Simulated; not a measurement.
# GaH₃+ (doublet): wave-function methods side by side at angle H3–Ga1–H4 = 180.0°, aug-cc-pVDZ, part 2 of 2

Gaussian basis; aug-cc-pVDZ, core rule «outside noble gas», up to 14 orbitals frozen. The steps go on from the part before.

## Step 11: CASSCF and MRCISD+Q, 5 electrons in 7 orbitals

Contents of in.yaml:

```yaml
crystal:
  periodic: [false, false, false]
  atoms:
    - {symbol: Ga, position_ang: [0.000000, 0.028717, 0.000000]}
    - {symbol: H, position_ang: [0.000000, -2.043874, 0.000000]}
    - {symbol: H, position_ang: [0.000000, 0.028717, -1.532044]}
    - {symbol: H, position_ang: [0.000000, 0.028717, 1.532044]}
basis:
  gaussian: {orbitals: aug-cc-pVDZ}
total_charge: 1
magnetization: {spin_polarized: false, initial_magnetization: 1}
correlation: {method: fic_mrcisd_q, electrons: outside_noble_gas, active_space: {window: {electrons: 5, orbitals: 7}, shells: [{species: Ga, l: s, shell: 4}, {species: Ga, l: p, shell: 4}, {species: H, l: s, shell: 1}]}}
```

On the command line:

```bash
> dft run in.yaml --threads 1 --pin off --events-out ev --progress --plain --max-ram 2393MiB
```

What it wrote:

```text
Functional definition: HF
  name "HF"
  cite "Fock, Z. Phys. 61, 126 (1930) doi:10.1007/BF01340294"
  parent pbe
  exchange = exact_x
  correlation = 0
1123 factors; integrals over basis functions are off by at most 2.3e-7 eV
mean field evaluation 1: about -52369.7271 eV, gradient 8.5e0 eV
mean field evaluation 2: about -52369.7276 eV, gradient 8.5e0 eV
mean field evaluation 4: about -52370.6411 eV, gradient 5.3e-1 eV
mean field evaluation 8: about -52370.6434 eV, gradient 1.1e-4 eV
mean field -52370.64336324 eV, -1924.5856455022 hartree, gradient 2.4e-6 eV, S^2 0.750000; 0 other end points of the search recorded, 0 dependent functions left out
reference -52370.64336324 eV, -1924.5856455022 hartree; 17, 16 occupied and 46, 47 virtual orbitals, 1123 factors
state -52371.71666897 eV, -1924.6250887601 hartree
contracted CI cycle   1: correlation 0.00000000 eV, 0.0000000000 hartree, residual 7.19e0 eV
contracted CI cycle   2: correlation -0.87913856 eV, -0.0323077462 hartree, residual 1.45e0 eV
contracted CI cycle   3: correlation -0.91474903 eV, -0.0336164067 hartree, residual 3.59e-1 eV
contracted CI cycle   4: correlation -0.91656141 eV, -0.0336830106 hartree, residual 8.21e-2 eV
contracted CI cycle   5: correlation -0.91665149 eV, -0.0336863208 hartree, residual 1.86e-2 eV
contracted CI cycle   6: correlation -0.91665651 eV, -0.0336865055 hartree, residual 4.12e-3 eV
contracted CI cycle   7: correlation -0.91665674 eV, -0.0336865140 hartree, residual 9.71e-4 eV
state -52371.71666897 eV, -1924.6250887601 hartree; corrected -52372.65216097 eV, -1924.6594674571 hartree
Total energy: -52372.65216097 eV, -1924.6594674571 hartree
Checks for a lower state left out: starts, orbital_swaps
```

Wall time 12 s (1 thread of Intel Xeon at 2.50GHz, shared host).

From the report: 196 determinants; active occupations 1.97, 1.96, 1.00, 0.04, 0.01, 0.01, 0.01.

## Step 12: CASSCF and NEVPT2, 5 electrons in 7 orbitals

Contents of in.yaml:

```yaml
crystal:
  periodic: [false, false, false]
  atoms:
    - {symbol: Ga, position_ang: [0.000000, 0.028717, 0.000000]}
    - {symbol: H, position_ang: [0.000000, -2.043874, 0.000000]}
    - {symbol: H, position_ang: [0.000000, 0.028717, -1.532044]}
    - {symbol: H, position_ang: [0.000000, 0.028717, 1.532044]}
basis:
  gaussian: {orbitals: aug-cc-pVDZ}
total_charge: 1
magnetization: {spin_polarized: false, initial_magnetization: 1}
correlation: {method: sc_nevpt2, electrons: outside_noble_gas, active_space: {window: {electrons: 5, orbitals: 7}, shells: [{species: Ga, l: s, shell: 4}, {species: Ga, l: p, shell: 4}, {species: H, l: s, shell: 1}]}}
```

The command is unchanged.

What it wrote:

```text
Functional definition: HF
  name "HF"
  cite "Fock, Z. Phys. 61, 126 (1930) doi:10.1007/BF01340294"
  parent pbe
  exchange = exact_x
  correlation = 0
1123 factors; integrals over basis functions are off by at most 2.3e-7 eV
mean field evaluation 1: about -52369.7271 eV, gradient 8.5e0 eV
mean field evaluation 2: about -52369.7276 eV, gradient 8.5e0 eV
mean field evaluation 4: about -52370.6411 eV, gradient 5.3e-1 eV
mean field evaluation 8: about -52370.6434 eV, gradient 1.1e-4 eV
mean field -52370.64336324 eV, -1924.5856455022 hartree, gradient 2.4e-6 eV, S^2 0.750000; 0 other end points of the search recorded, 0 dependent functions left out
reference -52370.64336324 eV, -1924.5856455022 hartree; 17, 16 occupied and 46, 47 virtual orbitals, 1123 factors
state -52371.71666897 eV, -1924.6250887601 hartree
state -52371.71666897 eV, -1924.6250887601 hartree; corrected -52372.39060340 eV, -1924.6498553935 hartree
Total energy: -52372.39060340 eV, -1924.6498553935 hartree
Checks for a lower state left out: starts, orbital_swaps
```

Run time: 9 s. Hardware: 1 thread of Intel Xeon at 2.50GHz, shared host.

From the report: 196 determinants; active occupations 1.97, 1.96, 1.00, 0.04, 0.01, 0.01, 0.01.

## Step 13: Full CI

in.yaml: that of step 12 with these lines changed.

```diff
@@ -11,2 +11,2 @@
 magnetization: {spin_polarized: false, initial_magnetization: 1}
-correlation: {method: sc_nevpt2, electrons: outside_noble_gas, active_space: {window: {electrons: 5, orbitals: 7}, shells: [{species: Ga, l: s, shell: 4}, {species: Ga, l: p, shell: 4}, {species: H, l: s, shell: 1}]}}
+correlation: {method: fci, electrons: outside_noble_gas}
```

Same command.

What it wrote:

```text
Functional definition: HF
  name "HF"
  cite "Fock, Z. Phys. 61, 126 (1930) doi:10.1007/BF01340294"
  parent pbe
  exchange = exact_x
  correlation = 0
1123 factors; integrals over basis functions are off by at most 2.3e-7 eV
mean field evaluation 1: about -52369.7271 eV, gradient 8.5e0 eV
mean field evaluation 2: about -52369.7276 eV, gradient 8.5e0 eV
mean field evaluation 4: about -52370.6411 eV, gradient 5.3e-1 eV
mean field evaluation 8: about -52370.6434 eV, gradient 1.1e-4 eV
mean field -52370.64336324 eV, -1924.5856455022 hartree, gradient 2.4e-6 eV, S^2 0.750000; 0 other end points of the search recorded, 0 dependent functions left out
mean field evaluation 16: about -52370.6601 eV, gradient 1.8e-1 eV
14 core orbitals not correlated: weight in the atoms' cores, before any rotation towards them, 0.997 or more for the frozen orbitals, at most 0.001 for the correlated occupied ones
reference -52370.64336324 eV, -1924.5856455022 hartree; 3, 2 occupied and 46, 47 virtual orbitals, 1123 factors
state -52372.64274999 eV, -1924.6591216099 hartree
Total energy: -52372.64274999 eV, -1924.6591216099 hartree
```

Wall time 1.8 min (1 thread of Intel Xeon at 2.50GHz, shared host); peak memory 0.71 GiB.

From the report: 5,506,096 determinants, symmetry A1.

## Step 14: Natural occupations

Natural occupations of the FCI state about the gap (report; correlated orbitals 1 to 10): 1.955, 1.941, 0.999, 0.039, 0.012, 0.012, 0.012, 0.007, 0.007, 0.005. The count of effectively unpaired electrons, Σ n²(2 − n)², is 1.03; a single determinant of this spin has 1.

## Step 15: Misses and costs

The yardstick is full CI for this spin, exact in this basis with these frozen cores. Rows without a time come out of other runs: HF, MP2 and CCSD of CCSD(T), CCSDT of CCSDT(Q), CASSCF and MRCISD of the multireference runs.

Differences are taken before rounding.

| method | energy from the lowest RHF (kJ/mol) | from FCI (kJ/mol) | time |
| --- | --- | --- | --- |
| RHF | 0.0 | +192.9 |  |
| UHF | -1.7 | +191.2 |  |
| RMP2 | -141.3 | +51.6 |  |
| UMP2 | -141.9 | +51.0 |  |
| RCCSD | -189.5 | +3.4 |  |
| UCCSD | -189.6 | +3.3 |  |
| RCCSD(T) | -191.9 | +1.0 | 6 s |
| UCCSD(T) | -191.9 | +1.0 | 5.5 s |
| BCCD(T) | -191.9 | +1.0 | 7.5 s |
| RCCSDT | -192.8 | +0.1 |  |
| UCCSDT | -192.9 | 0.0 |  |
| RCCSDT(Q) | -192.9 | 0.0 | 39 s |
| UCCSDT(Q) | -193.0 | 0.0 | 36 s |
| CASSCF pair | -41.2 | +151.7 |  |
| NEVPT2 pair | -144.0 | +48.9 | 10 s |
| MRCISD pair | -188.5 | +4.4 |  |
| MRCISD+Q pair | -194.7 | -1.8 | 11 s |
| CASSCF valence | -103.6 | +89.4 |  |
| NEVPT2 valence | -168.6 | +24.3 | 9 s |
| MRCISD valence | -192.0 | +0.9 |  |
| MRCISD+Q valence | -193.8 | -0.9 | 12 s |
| FCI | -192.9 | 0 | 1.8 min |

Among the levels timed on like hardware and quicker than the yardstick, those that no quicker one beats, quickest first: UCCSD(T) (5.5 s, +1.0 kJ/mol); MRCISD+Q valence (12 s, -0.9 kJ/mol); UCCSDT(Q) (36 s, 0.0 kJ/mol); RCCSDT(Q) (39 s, 0.0 kJ/mol).

Not comparable, so not listed: CISD (they don't share determinant, frozen orbitals or solution with the rows shown, or repeat one).

## Step 16: Outcome

This closing draws on all 2 parts.

| quantity | value |
| --- | --- |
| FCI below the RHF energy | -1.9995 eV |
| RMP2 from FCI | +51.6 kJ/mol |
| UMP2 from FCI | +51.0 kJ/mol |
| RCCSD from FCI | +3.4 kJ/mol |
| RCCSD(T) from FCI | +1.0 kJ/mol |
| UCCSD(T) from FCI | +1.0 kJ/mol |
| RCCSDT(Q) from FCI | 0.0 kJ/mol |
| UCCSDT(Q) from FCI | 0.0 kJ/mol |
| NEVPT2 pair from FCI | +48.9 kJ/mol |
| MRCISD+Q pair from FCI | -1.8 kJ/mol |
| NEVPT2 valence from FCI | +24.3 kJ/mol |
| levels within 1 kcal/mol (43 meV) | RCCSD, UCCSD, RCCSD(T), UCCSD(T), BCCD(T), RCCSDT, UCCSDT, RCCSDT(Q), UCCSDT(Q), MRCISD+Q pair, MRCISD valence, MRCISD+Q valence |
| T1 diagnostic | 0.019 |
| effectively unpaired electrons | 1.03 |

In words: RCCSD(T) lands +1.0 kJ/mol from the yardstick (0.5 % of the correlation energy). MRCISD+Q pair, MRCISD+Q valence fall below full CI: the +Q correction isn't variational, and the cores differ from full CI's. One determinant dominates. Of the multireference levels listed MRCISD+Q valence comes nearest in total energy (-0.9 kJ/mol), which doesn't show that its space is the better one. These misses are within one basis, not against nature; the frozen cores of restricted and unrestricted runs differ, which can shift their rows.

RCCSDT(Q) reaches 0.0 kJ/mol from the reference in 39 s, where FCI took 1.8 min; the quickest level in the cost chart, UCCSD(T), takes 5.5 s and misses by 1.0 kJ/mol.
